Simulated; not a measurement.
## Ti2Rh under changes of volume

One of the cells (15.239 Å³/atom); the others are scaled copies at fixed shape and fractional positions:

```
CELL_PARAMETERS angstrom
-1.52600 1.52600 4.90797
1.52600 -1.52600 4.90797
1.52600 1.52600 -4.90797
ATOMIC_POSITIONS crystal
Rh 0.00000 0.00000 0.00000
Ti 0.33842 0.33842 0.00000
Ti 0.66158 0.66158 0.00000
```

The cell comes from a database or a generator and needn't be the stable form of this composition.

```yaml
Program: an electronic-structure code
Functional: PBEsol
Potentials_or_basis: built-in PAW
Cutoff: "420 eV (not typed: the program's choice for these potentials)"
k_mesh: 12 × 12 × 12
Occupations: fermi-dirac, width 0.05 eV
Spin: no spin polarisation
```

```csv
volume (Å³/atom),energy over the lowest point (meV/atom),pressure (GPa),largest force (eV/Å)
14.324,11.67,7.3,0.217
14.629,1.99,3.0,0.133
14.934,0.00,-0.8,0.056
15.239,4.92,-4.2,0.012
15.543,16.05,-7.3,0.073
15.848,32.76,-10.1,0.128
16.153,?,?,?
```

What does the run at 16.153 Å³/atom give?

Energy over the lowest point 54.46 meV/atom; pressure -12.6 GPa; largest force 0.178 eV/Å.

Worked out: A Birch-Murnaghan fit of order 3 (a polynomial in V^(-2/3)) to the other rows has its minimum at 14.86 Å³/atom with B0 = V·E''(V) = 181 GPa and B' = 4.2 at fixed shape and positions, which overstates the stiffness. It gives 54.52 meV/atom at 16.153 Å³/atom, against the run's 54.46, and -dE/dV = -12.7 GPa, against -12.6.

Energies are extrapolated to zero smearing.

Caveats: the PAW data sets come from PBE, with cores solved anew for the run's functional, which leaves a small shift of forces and pressure.

Run times: 7 timed runs behind this (PBEsol single point; inputs of 3 atoms) took 4.8 to 8.2 s of wall time each (median 6 s), on one thread of Intel Xeon at 2.3 GHz. Launch command: `dft run input.yaml --threads 1 --pin off --max-ram 3584MiB --backend cpu --events-out ev --progress --plain --runs-dir out`. The hosts were shared, so the times are rough. The program was a development build.
